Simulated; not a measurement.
# S on a two-dimensional sheet of SnO: a line through a two-coordinate scan, part 3 of 4

Aim: follow the energy of S on a two-dimensional sheet of SnO (4 atoms of substrate and one adsorbate in a 1 × 1 cell) along one coordinate, height of S5 above the plane of Sn4, with the other held at position of S5 along the first surface vector, from above Sn4 = 1.27 Å.

DFT PBE+D3(BJ), scalar-relativistic, plane waves, PAW.

### 6 The run at (1.27 Å, 2.99 Å)

input.yaml

```yaml
crystal:
  lattice:
    - [3.82015263, 0.0002954461, 0.0]
    - [-0.0003145178, 3.8201526285, 0.0]
    - [0.0, 0.0, 19.3630377374]
  atoms:
    - { symbol: Sn, position: [0.9999452828, 0.9999452828, 0.2065791563] }
    - { symbol: O, position: [0.9999460977, 0.4999460977, 0.2675984491] }
    - { symbol: O, position: [0.4999460977, 0.9999460977, 0.2675984491] }
    - { symbol: Sn, position: [0.4999452828, 0.4999452828, 0.3286177419] }
    - { symbol: S, position: [0.8332786162, 0.4999452828, 0.4830356613], spin: 2.0 }
basis:
  ecutwfc: 420
kpoints:
  mp_grid: { grid: [7, 7, 1] }
hamiltonian:
  xc: pbe
  pseudopotentials: { kind: paw, paw: { folder: soft_1 } }
  dispersion: d3bj
scf:
  occupations: { method: gaussian, width: 0.05 }
output:
  forces: true
  eigenvalues: true
  populations: true
  write_density: true
  write_potential: true
  elf: true
  volumetric_format: npy
magnetization:
  spin_polarized: true
efield:
  axis: 3
  dipole_correction: true
  ramp_width: 0.04
```

Started as:

```
> dft run input.yaml --threads 1 --pin off --max-ram 3072MiB --backend cpu --events-out ev --progress --plain --runs-dir out
```

Standard output:

```text
Warning: the atoms were moved onto the symmetric positions of the space group found under crystal.symmetry.tolerance 1.0e-5 (fractional; no operation is sought that the atoms, as they stand in a round, miss by more than twice it, and no atom is moved by as much as it), and the run uses the moved positions. Before a round's move an operation carried an atom to 3.74e-6 Å from where it should land, the largest such distance. Atom 1 (counting from 0) moved farthest, by 1.87e-6 Å; the longest move in fractions of the cell, of whichever atom, is 0.04 of the tolerance, in 1 round. To run the atoms as typed, lower crystal.symmetry.tolerance until the operations that they miss are no longer found, or set crystal.symmetry.detect: false (a key that needs symmetry detection or time reversal refuses this as the deck is read). The positions used, in the order of the run's atom list: position: [0.9999452828, 0.9999456087599999, 0.2065791563]; position: [0.9999460977, 0.49994560876, 0.2675984491]; position: [0.4999460977, 0.9999456087599999, 0.2675984491]; position: [0.4999452828, 0.49994560876, 0.3286177419]; position: [0.8332786162, 0.49994560876, 0.4830356613]; The lattice was moved too: crystal.lattice misses the space group found at crystal.symmetry.tolerance 1.0e-5 in a digit that the deck types, which is why this is a warning: making the lattice exact moves one of its numbers by a whole unit of that number's last typed decimal, or more. The operation that it misses by the most changes a squared length by the fraction 9.98e-6. The run uses the lattice that is a stretch of the typed one, with no rotation, onto the one that keeps every operation to a double's rounding (on a very oblique basis the stretch itself rounds by more); the deck's lattice vector that moved farthest moved by 9.54e-6 Å. To run the lattice as typed, set crystal.symmetry.tolerance under 9.98e-6, the least fraction by which an operation that the lattice misses changes a squared length (the same key also sets how far an atom may lie from its image, so lowering it can lose operations that the atoms keep only within it), or set crystal.symmetry.detect: false, as for the atoms. crystal.lattice made exact, in Å and degrees: [[3.820152629250607, 0.0003049819500000203, 0.0], [-0.0003049819500018237, 3.8201526292731964, 0.0], [0.0, 0.0, 19.3630377374]]. Pasted over the deck's crystal.lattice, beside positions in fractional coordinates, it runs the same cell (given as lengths and angles, that cell in the form's own orientation, a rigid turn of the misfit's size from the one run here, for which a checkpoint.post_process_only pass over this run's state can be refused: where this run relaxes nothing, give such a pass this deck's own crystal.lattice, as typed; behind a relaxation, as crystal.lattice, the state's own cell, identity.cell in its checkpoint.json), and a matrix so pasted ends this notice, except on a very skew basis of the lattice, where the rounding of the pasted numbers themselves can read as a misfit: the cell is then moved again, and that move is told again. The lattice as run is in this notice's lattice.as_run_ang field (Run.prep()["deck_notices"] in Python, the deck_notice line of an events file, deck_notices of dft run --dry-run=json, or deck_notices in record.json in the deck's checkpoint.write directory).
Warning: RAYON_NUM_THREADS=1 ignored (pool sized by the plan → 1); use --threads N
Engine: dft, x86_64-unknown-linux-gnu
Pseudopotentials: kind: paw
Pseudopotential: Sn, paw, valence charge 14, recommended cutoff 420 eV (normal), <dir>
Pseudopotential: O, paw, valence charge 6, recommended cutoff 420 eV (normal), <dir>
Pseudopotential: S, paw, valence charge 6, recommended cutoff 420 eV (normal), <dir>
Functional definition: PBE
  parameter kappa = 0.804
  parameter beta = 0.06672455060314922
  exchange = pbe_x(kappa = kappa, mu = beta*pi^2/3)
  correlation = pbe_c(beta = beta)
Crystal: 5 atoms, lattice volume = 282.576 Å³
Basis set: ecut = 420 eV, 5545 PW (Γ), exchange–correlation on 54×54×270 points (8 copies of the dense FFT grid, shifted against one another)
Bands: 29, of which v1, the nominal top of the filled ones, is band 23 counted from 1 (22 counted from 0)
Symmetry: 2 space group operations
k-points: 16 of 49 (time reversal used)
Non-local potential: Sn, projectors of the file, l = 0: 2, l = 1: 2, l = 2: 2, l = 3: 1
Non-local potential: O, projectors of the file, l = 0: 2, l = 1: 2, l = 2: 1
Non-local potential: S, projectors of the file, l = 0: 2, l = 1: 2, l = 2: 1
PAW form: soft (Blöchl's): semilocal exchange-correlation on the pseudo side does not see the compensation charge
PAW one-centre angular grid: Sn, 590 points (default); XC on 64 Gauss nodes
PAW one-centre angular grid: O, 110 points (default); XC on 64 Gauss nodes
PAW one-centre angular grid: S, 110 points (default); XC on 64 Gauss nodes
Initial density: superposition of atomic densities (neutral atoms: chi_scale 0, normalization atom)
Starting moments: Σ|m| = 2 μB on 1 of 5 sites
Initial wavefunctions: pseudopotential atomic-orbital guess
Functional: x = pbe(κ = 0.804, μ = 0.2195149727645171), c = pbe(β = 0.06672455060314922)
SCF iter   1: F=—  HF=-14087.761001 eV  |F-HF|=—  |Δ(HF+E_count)|=         —  Δρ=3.56e-2 (↑3.56e-2 ↓3.38e-2)  dr2=1.58e1  dr2_m=2.55e-2  M=2.000 μB ∫|m|=2.013 μB  β_m=0.30  ethr=3.10e-3  p=0.000 e·Å  D=4.31e-8 V/Å  ΔV_dip=-0.00 eV  dr2_dipole=3.47e-2  V_vac-E_F(+/−)=6.34/6.34 eV  ⟨swp⟩=7.7  Hψ=4497  notcnv=0
efield: sawtooth ramp at fractional position 0.8248 (placed from the atoms, in the widest stretch of the axis that holds none; the zero of the levels goes with the place), width 0.0400; the density the first Hamiltonian is built on has a dipole p = 0.000 e·Å; the dipole correction subtracts the counter field D = 4.31e-8 V/Å, which shifts the + side's vacuum level by -0.00 eV against the − side's; the planar-averaged density in the ramp window peaks in size at 1.7e-6 e/Å³
preconditioner: auto → LDOS  [metal: Δε(μ)=0.047 eV  Ē_g=16.728 eV  σ=0.050 eV  W_gap=0.47  n_scr=40 (ndim 8)  ℏωp=15.0 eV  f_vac=0.550  D(μ)=1.67/eV (n_scr^D=6)]
spin=Collinear: LDOS preconditioning applied to the charge; magnetization (m = ρ↑ − ρ↓) channel mixes plain (no charge-response kernel on spin).
SCF iter   2: F=—  HF=-14084.080542 eV  |F-HF|=—  |Δ(HF+E_count)|=    3.68e0  Δρ=1.17e-2 (↑9.03e-3 ↓1.17e-2)  dr2=1.38e0  dr2_m=3.84e-2  M=1.819 μB ∫|m|=1.837 μB  β_m=0.30  ethr=3.10e-3  p=-0.178 e·Å  D=-1.14e-1 V/Å  ΔV_dip=2.21 eV  dr2_dipole=3.72e-2  V_vac-E_F(+/−)=6.30/4.10 eV  ⟨swp⟩=4.5  Hψ=2319  notcnv=0  defer=48  κ⁻¹=1.0e0(r=1)
SCF iter   3: F=—  HF=-14083.989019 eV  |F-HF|=—  |Δ(HF+E_count)|=   9.15e-2  Δρ=7.08e-3 (↑5.68e-3 ↓7.08e-3)  dr2=6.09e-1  dr2_m=1.49e-2  M=1.929 μB ∫|m|=1.946 μB  β_m=1.00  ethr=3.00e-3  p=-0.157 e·Å  D=-1.01e-1 V/Å  ΔV_dip=1.95 eV  dr2_dipole=2.32e-2  V_vac-E_F(+/−)=6.38/4.43 eV  ⟨swp⟩=2.3  Hψ=1297  notcnv=0  defer=57  κ⁻¹=7.1e-3(r=2)
SCF iter   4: F=—  HF=-14083.944287 eV  |F-HF|=—  |Δ(HF+E_count)|=   4.47e-2  Δρ=2.69e-3 (↑2.57e-3 ↓2.69e-3)  dr2=2.55e-1  dr2_m=7.07e-4  M=1.934 μB ∫|m|=1.962 μB  β_m=1.00  ethr=1.32e-3  p=-0.160 e·Å  D=-1.02e-1 V/Å  ΔV_dip=1.98 eV  dr2_dipole=3.17e-2  V_vac-E_F(+/−)=6.45/4.47 eV  ⟨swp⟩=2.5  Hψ=1654  notcnv=0  defer=57  κ⁻¹=8.8e-4(r=3)
SCF iter   5: F=—  HF=-14083.942041 eV  |F-HF|=—  |Δ(HF+E_count)|=   2.25e-3  Δρ=2.54e-3 (↑2.54e-3 ↓2.23e-3)  dr2=2.19e-1  dr2_m=5.15e-4  M=1.953 μB ∫|m|=1.983 μB  β_m=1.00  ethr=5.54e-4  p=-0.160 e·Å  D=-1.03e-1 V/Å  ΔV_dip=1.99 eV  dr2_dipole=2.76e-2  V_vac-E_F(+/−)=6.46/4.47 eV  ⟨swp⟩=1.0  Hψ=1006  notcnv=0  defer=57  κ⁻¹=6.4e-5(r=4)
SCF iter   6: F=—  HF=-14083.914065 eV  |F-HF|=—  |Δ(HF+E_count)|=   2.80e-2  Δρ=1.55e-3 (↑1.55e-3 ↓9.25e-4)  dr2=4.82e-2  dr2_m=1.66e-3  M=2.000 μB ∫|m|=2.031 μB  β_m=1.00  ethr=4.76e-4  p=-0.170 e·Å  D=-1.09e-1 V/Å  ΔV_dip=2.11 eV  dr2_dipole=6.45e-3  V_vac-E_F(+/−)=6.49/4.38 eV  ⟨swp⟩=3.1  Hψ=1240  notcnv=0  defer=57  κ⁻¹=1.3e-5(r=5)
SCF iter   7: F=—  HF=-14083.914230 eV  |F-HF|=—  |Δ(HF+E_count)|=   1.64e-4  Δρ=9.96e-4 (↑9.96e-4 ↓7.48e-4)  dr2=1.95e-2  dr2_m=3.79e-4  M=2.000 μB ∫|m|=2.034 μB  β_m=1.00  ethr=1.05e-4  p=-0.168 e·Å  D=-1.08e-1 V/Å  ΔV_dip=2.08 eV  dr2_dipole=3.30e-3  V_vac-E_F(+/−)=6.46/4.38 eV  ⟨swp⟩=1.8  Hψ=955  notcnv=0  defer=55  κ⁻¹=1.2e-5(r=6)
SCF iter   8: F=—  HF=-14083.914323 eV  |F-HF|=—  |Δ(HF+E_count)|=   9.35e-5  Δρ=7.25e-4 (↑7.25e-4 ↓5.58e-4)  dr2=1.14e-2  dr2_m=9.97e-5  M=2.000 μB ∫|m|=2.035 μB  β_m=1.20  ethr=4.24e-5  p=-0.168 e·Å  D=-1.08e-1 V/Å  ΔV_dip=2.08 eV  dr2_dipole=1.83e-3  V_vac-E_F(+/−)=6.44/4.36 eV  ⟨swp⟩=1.3  Hψ=977  notcnv=0  defer=55
Mixer restart at iter 8: flushing history
spin-set hold released at iteration 8 (site moments contracting): the magnetisation degrees of freedom join the quasi-Newton model from the next iteration; the mixer history was flushed
SCF iter   9: F=—  HF=-14083.913374 eV  |F-HF|=—  |Δ(HF+E_count)|=   9.49e-4  Δρ=4.25e-4 (↑3.93e-4 ↓4.25e-4)  dr2=2.76e-3  dr2_m=3.58e-5  M=2.000 μB ∫|m|=2.036 μB  β_m=0.44  ethr=2.48e-5  p=-0.170 e·Å  D=-1.09e-1 V/Å  ΔV_dip=2.11 eV  dr2_dipole=2.70e-4  V_vac-E_F(+/−)=6.43/4.32 eV  ⟨swp⟩=1.2  Hψ=907  notcnv=0  defer=55
density mixer auto → msr1: a metal under ldos (density of states about μ 0.57 of a free-electron gas's, 40 screened modes)
SCF iter  10: F=—  HF=-14083.913012 eV  |F-HF|=—  |Δ(HF+E_count)|=   3.62e-4  Δρ=2.17e-4 (↑1.79e-4 ↓2.17e-4)  dr2=5.94e-4  dr2_m=1.13e-5  M=2.000 μB ∫|m|=2.036 μB  β_m=0.45  ethr=5.99e-6  p=-0.172 e·Å  D=-1.10e-1 V/Å  ΔV_dip=2.13 eV  dr2_dipole=2.22e-6  V_vac-E_F(+/−)=6.40/4.27 eV  ⟨swp⟩=2.0  Hψ=1208  notcnv=0  defer=55
SCF iter  11: F=—  HF=-14083.912964 eV  |F-HF|=—  |Δ(HF+E_count)|=   4.79e-5  Δρ=1.27e-4 (↑8.87e-5 ↓1.27e-4)  dr2=1.33e-4  dr2_m=1.01e-5  M=2.000 μB ∫|m|=2.036 μB  β_m=0.44  ethr=1.29e-6  p=-0.170 e·Å  D=-1.09e-1 V/Å  ΔV_dip=2.10 eV  dr2_dipole=1.21e-5  V_vac-E_F(+/−)=6.39/4.29 eV  ⟨swp⟩=2.0  Hψ=1243  notcnv=0  defer=55
SCF iter  12: F=—  HF=-14083.912961 eV  |F-HF|=—  |Δ(HF+E_count)|=   3.15e-6  Δρ=6.55e-5 (↑4.51e-5 ↓6.55e-5)  dr2=1.74e-5  dr2_m=4.73e-6  M=2.000 μB ∫|m|=2.036 μB  β_m=0.56  ethr=2.88e-7  p=-0.171 e·Å  D=-1.09e-1 V/Å  ΔV_dip=2.12 eV  dr2_dipole=5.81e-7  V_vac-E_F(+/−)=6.39/4.27 eV  ⟨swp⟩=2.1  Hψ=1213  notcnv=0  defer=53
SCF iter  13: F=—  HF=-14083.912867 eV  |F-HF|=—  |Δ(HF+E_count)|=   9.43e-5  Δρ=2.23e-5 (↑1.50e-5 ↓2.23e-5)  dr2=4.85e-6  dr2_m=4.18e-7  M=2.000 μB ∫|m|=2.036 μB  β_m=0.55  ethr=3.78e-8  p=-0.170 e·Å  D=-1.09e-1 V/Å  ΔV_dip=2.11 eV  dr2_dipole=9.35e-7  V_vac-E_F(+/−)=6.38/4.28 eV  ⟨swp⟩=2.2  Hψ=1264  notcnv=0  defer=53
SCF iter  14: F=—  HF=-14083.912868 eV  |F-HF|=—  |Δ(HF+E_count)|=   1.56e-6  Δρ=9.65e-6 (↑8.67e-6 ↓9.65e-6)  dr2=8.91e-7  dr2_m=2.14e-8  M=2.000 μB ∫|m|=2.036 μB  β_m=0.49  ethr=1.05e-8  p=-0.170 e·Å  D=-1.09e-1 V/Å  ΔV_dip=2.11 eV  dr2_dipole=9.60e-9  V_vac-E_F(+/−)=6.38/4.27 eV  ⟨swp⟩=2.0  Hψ=1238  notcnv=0  defer=53
SCF iter  15: F=—  HF=-14083.912868 eV  |F-HF|=—  |Δ(HF+E_count)|=   1.49e-8  Δρ=3.47e-6 (↑3.19e-6 ↓3.47e-6)  dr2=9.27e-8  dr2_m=5.52e-9  M=2.000 μB ∫|m|=2.036 μB  β_m=0.50  ethr=2.17e-10  p=-0.170 e·Å  D=-1.09e-1 V/Å  ΔV_dip=2.11 eV  dr2_dipole=5.09e-10  V_vac-E_F(+/−)=6.38/4.27 eV  ⟨swp⟩=19.6  Hψ=8845  notcnv=0
SCF iter  16: F=-14083.912868 eV  HF=-14083.912868 eV  |F-HF|=2.21e-8  |Δ(HF+E_count)|=   8.69e-8  Δρ=1.13e-6 (↑1.13e-6 ↓8.74e-7)  dr2=6.34e-9  dr2_m=1.18e-9  M=2.000 μB ∫|m|=2.036 μB  ethr=2.02e-10  p=-0.170 e·Å  D=-1.09e-1 V/Å  ΔV_dip=2.11 eV  dr2_dipole=1.12e-10  V_vac-E_F(+/−)=6.38/4.27 eV  ⟨swp⟩=11.4  Hψ=6536  notcnv=0
SCF 1 converged in 16 iterations: F = -14083.912868 eV  dr2 = 6.34e-9
WARN: The output density's exchange-correlation potential varies sharply where the density is thin. Do not read a vacuum level from v_tot or v_xc, or from such a field of the output density. On a cell that repeats whose density bears no net charge and no dipole along the vacuum's axis use v_es (v_loc + v_h of the components); under efield.dipole_correction with no amplitude use v_es + v_field, which holds any external_charges[].barrier, or the levels of the report's work_function block, which leave it out; under a non-zero efield.amplitude the vacuum is tilted and has no level; on a cell that repeats and bears such a dipole with no correction it is tilted too, and efield.dipole_correction with no amplitude gives each side of its ramp a level where efield: is served; in a cell that repeats whose density bears a net charge (total_charge, or a fill off its count) it is curved and has none; of a slab under crystal.periodic whose density bears no net charge use v_es, which has a level on each side, short of where the two are joined; of another it falls or rises all the way out and has none; of a slab beside external_charges read slab_vacuum_level instead, which it has where they leave it neutral. The grid or the basis barely resolves most such structure, and the values can differ between equally converged runs; as a rule a tighter scf.convergence.dr2_threshold does not remove it. Where the density itself ripples (under the LDA too) a higher basis.ecutwfc lessens it. The files hold the spikes' plane waves up to the density's cutoff. Files: v_tot_of_output_density and the like, and their columns of v_z.tsv (output.write_potential); v_xc_of_output_density and the like, and their columns of v_comp_z.tsv (output.write_potential_components). Measured: with its Gaussian average of σ = 0.25 Å subtracted twice, the exchange-correlation potential is over 0.1 eV at 62 of the grid points where the equally averaged density (valence and model cores) is under 1e-3 e/Å³, and 0.282 eV at the most among them, at an averaged density of 8.7e-4 e/Å³. The input density's (outcome.potential() and, of a run that writes arrays, v_tot and v_xc) is over 0.1 eV, so measured, at 25 points of its own thin density, 0.283 eV at the most. See output.write_potential in the manual, Limitations
SCF converged after 16 iterations
Magnetization: 2.0000 μB (24.0000 up, 22.0000 down)
Absolute magnetization: 2.0315 μB (∫|ρ↑−ρ↓|, with the PAW one-centre terms)
Spin contamination: 0.0075 ħ² per cell (⟨S²⟩ above its minimum at these occupations)
Per-site moments (μB) at R_I (Å): [(0.002341453409838972, 0.9264612710428405), (0.06028570389814553, 0.9264612710428404), (0.06296349737605572, 0.9264612710428405), (0.0641625182534484, 0.9264612710428404), (1.5188083773139578, 1.3405683505366124)]
Free energy (F): -14083.912868 eV
Harris-Foulkes:  -14083.912868 eV  (|F-HF|=2.21e-8)
Internal energy: -14083.910868 eV  (E = F + TS)
E sigma→0 (E₀):  -14083.911868 eV
Entropy (-TS):   -0.002000 eV (-0.400 meV/atom)
Fermi energy:    -0.895251 eV
Dipole field:    D = -0.108850 V/Å  (p = -0.169982 e·Å, saw-weighted, corrected)
Work function:   Φ+ = 6.3828 eV   Φ− = 4.2751 eV
Levels:          The Fermi level and band energies are counted from a zero that moves with the ramp; work functions are not
--- Per-component energies (eV) ---
  E_band       = -635.367404
  E_kinetic    = 771.068517
  E_local      = -24435.845235  (includes V_loc(G=0)·N_el)
  E_nonlocal   = 429.638203
  E_hartree    = 11882.753685
  E_xc         = -479.405202
  E_vxc        = -419.604887  (∫ρ·V_xc dr)
  E_paw        = -9671.569228  (= ΣΔE_a)
  E_vpaw       = -741.384024  (= ΣTr[D̂ρ^β])
  E_aug_tail   = 0.002091  (compensation charges beyond the density's cutoff)
  E_efield     = 0.009251  (sawtooth field / dipole correction)
  E_vefield    = -4.742696  (∫n·V_field dr)
  E_ewald      = 7420.173738
  E_disp       = -0.736689  (pairwise vdW)
  E_smearing   = -0.002000  (= −TS)
  E_closure    = 0.000000  (closes the sum)
  Σ components = -14083.912868   (vs F -14083.912868, Δ=0.00e0)
--- Forces (eV/Å), atoms counted from 1 ---
  atom   1  Sn     0.00464680     0.00000037     0.13334085
  atom   2  O     -0.02613585    -0.00000209    -0.11685822
  atom   3  O      0.00173515     0.00000014    -0.02421225
  atom   4  Sn     0.15774688     0.00001259     0.66170643
  atom   5  S     -0.13798265    -0.00001102    -0.65394158
  max |Σ_I F_I| component: 3.52e-5 eV/Å
--- Band table (eV; the first three rows and the last of 32) ---
  k-point 0 ↑: bands = ["-22.5535", "-22.1877", "-22.1549", "-22.1528", "-22.1473", "-22.1140", "-22.0925", "-22.0666", "-22.0647", "-22.0570", "-20.6487", "-18.1623", "-12.7545", "-8.8441", "-6.6281", "-6.6277", "-5.7000", "-4.0886", "-3.6627", "-3.6604", "-2.9823", "-1.5415", "-1.4731", "-1.3906", "1.2118", "2.0521", "3.4032", "3.7155", "3.7193"]
  k-point 1 ↑: bands = ["-22.5444", "-22.1913", "-22.1575", "-22.1549", "-22.1489", "-22.1284", "-22.1049", "-22.0899", "-22.0595", "-22.0517", "-20.4864", "-18.2570", "-12.7174", "-8.7973", "-6.6207", "-6.5019", "-5.9565", "-4.3043", "-3.8381", "-3.7117", "-2.8621", "-1.8215", "-1.5115", "-1.3049", "1.6213", "2.4632", "2.9575", "3.6795", "3.8921"]
  k-point 2 ↑: bands = ["-22.5191", "-22.2888", "-22.1646", "-22.1535", "-22.1458", "-22.1416", "-22.0912", "-22.0872", "-22.0610", "-22.0464", "-20.0762", "-18.5416", "-12.6314", "-8.6339", "-6.7204", "-6.4536", "-6.1398", "-4.6981", "-4.3079", "-3.6540", "-2.6862", "-2.4724", "-1.4428", "-1.2011", "1.8920", "2.3189", "3.0407", "3.6848", "4.3478"]
  k-point 15 ↓: bands = ["-22.4657", "-22.4497", "-22.1754", "-22.1441", "-22.0967", "-22.0600", "-22.0561", "-22.0393", "-22.0321", "-21.9896", "-19.0151", "-18.8829", "-10.6630", "-9.3238", "-9.1677", "-5.9029", "-5.6753", "-3.1927", "-2.9576", "-2.8292", "-2.5875", "-1.3081", "-1.2063", "-0.3416", "1.3380", "1.6557", "3.4315", "3.7997", "5.0434"]
--- Löwdin populations: 5 sites ---
  site symbol       q [e]    m [muB]
     0     Sn     13.1639     0.0159
     1      O      6.7637     0.0604
     2      O      6.7620     0.0618
     3     Sn     13.0580     0.1313
     4      S      6.1151     1.7289
  spilling = 0.002983 (of n_electrons = 46.000000)
```

Run time: 62 s. Hardware: 1 thread of Intel Xeon Platinum 8175M at 2.50GHz (Skylake/Cascade Lake), shared host; peak memory 0.58 GiB.

From the log: work function 6.38 eV (top face), 4.28 eV (bottom face); dipole along +c -0.170 e·Å per cell.

Plane-averaged electrostatic potential energy of an electron across the slab, counted from the Fermi level:

(z (Å), V (eV)): (0.00, 4.27), (0.29, 4.27), (0.57, 4.27), (0.86, 4.26), (1.15, 4.25), (1.43, 4.21), (1.72, 4.15), (2.29, 3.72), (2.58, 3.14), (2.87, 1.98), (3.16, -0.65), (3.44, -3.63), (3.73, -4.10), (4.02, -3.74), (4.30, -4.29), (4.59, -5.62), (4.88, -7.09), (5.16, -7.65), (5.45, -7.13), (6.02, -4.28), (6.31, -3.62), (6.60, -3.86), (6.88, -3.56), (7.17, -0.68), (7.46, 2.40), (7.75, 3.89), (8.03, 4.58), (8.32, 4.47), (8.61, 3.04), (8.89, 0.11), (9.18, -1.50), (9.75, -0.21), (10.04, 2.84), (10.33, 4.98), (10.61, 5.81), (10.90, 6.15), (11.19, 6.29), (11.47, 6.34), (11.76, 6.37), (12.05, 6.38), (12.33, 6.38), (12.62, 6.38), (12.91, 6.38), (13.48, 6.38), (13.77, 6.38), (14.06, 6.38), (14.34, 6.38), (14.63, 6.38), (14.92, 6.38), (15.20, 6.38)

Site by site:

```
atom  moment in the atom's sphere (μB)  Löwdin electrons
 Sn1                              0.00             13.16
  O2                              0.06              6.76
  O3                              0.06              6.76
 Sn4                              0.06             13.06
  S5                              1.52              6.12
```

Density in a lattice plane of the grid's cell (edges 3.82 and 19.36 Å, at 0.500 of the third edge), which holds O and Sn and S.

Ten even steps from '0' (0.00 e/Å³) to '9' (7.17 e/Å³):
```
000000
000000
000000
000000
000000
000000
000000
000000
000000
100011
000001
000000
002920
201610
710001
000000
000000
000000
000000
000000
```
Columns run along the first of these edges and rows up along the second, over one cell in 6 and 20 even steps from the bottom left corner. Atoms in the plane (fractional): O at (1.00, 0.27), Sn at (0.50, 0.33), S at (0.83, 0.48).

ELF in the same plane.

Ten even steps from ' ' (0.00) to '@' (0.88):
```
            
            
            
            
            
            
            
        ....
##::  --##%%
@@##  %%@@::
@@**  ==@@%%
::..**++==--
  ----  ----
@@**::  ::**
##%%..  ..%%
::..      ..
            
            
            
            
```
Columns run along the first of these edges and rows up along the second, over one cell in 6 and 20 even steps from the bottom left corner. Atoms in the plane (fractional): O at (1.00, 0.27), Sn at (0.50, 0.33), S at (0.83, 0.48).

Both are smooth fields of the valence electrons: close to the nuclei they are not physical.

Spin density (up less down) in a lattice plane of the grid's cell (edges 3.82 and 19.36 Å, at 0.500 of the third edge), which holds O and Sn and S.

Ten even steps from '0' (0.00 e/Å³) to '9' (0.33 e/Å³):
```
000000
000000
000000
000000
000000
000000
000000
000000
100001
910166
400179
000000
001000
100000
100000
000000
000000
000000
000000
000000
```
Columns run along the first of these edges and rows up along the second, over one cell in 6 and 20 even steps from the bottom left corner. Atoms in the plane (fractional): O at (1.00, 0.27), Sn at (0.50, 0.33), S at (0.83, 0.48).

Outside the cores ELF peaks at 0.95 outside the outer layer, 2.0 Å from Sn; 0.90 in the shell around S, 0.8 Å from S; 0.83 in the shell around O, 0.6 Å from O.

(Continued in part 4 of 4.)
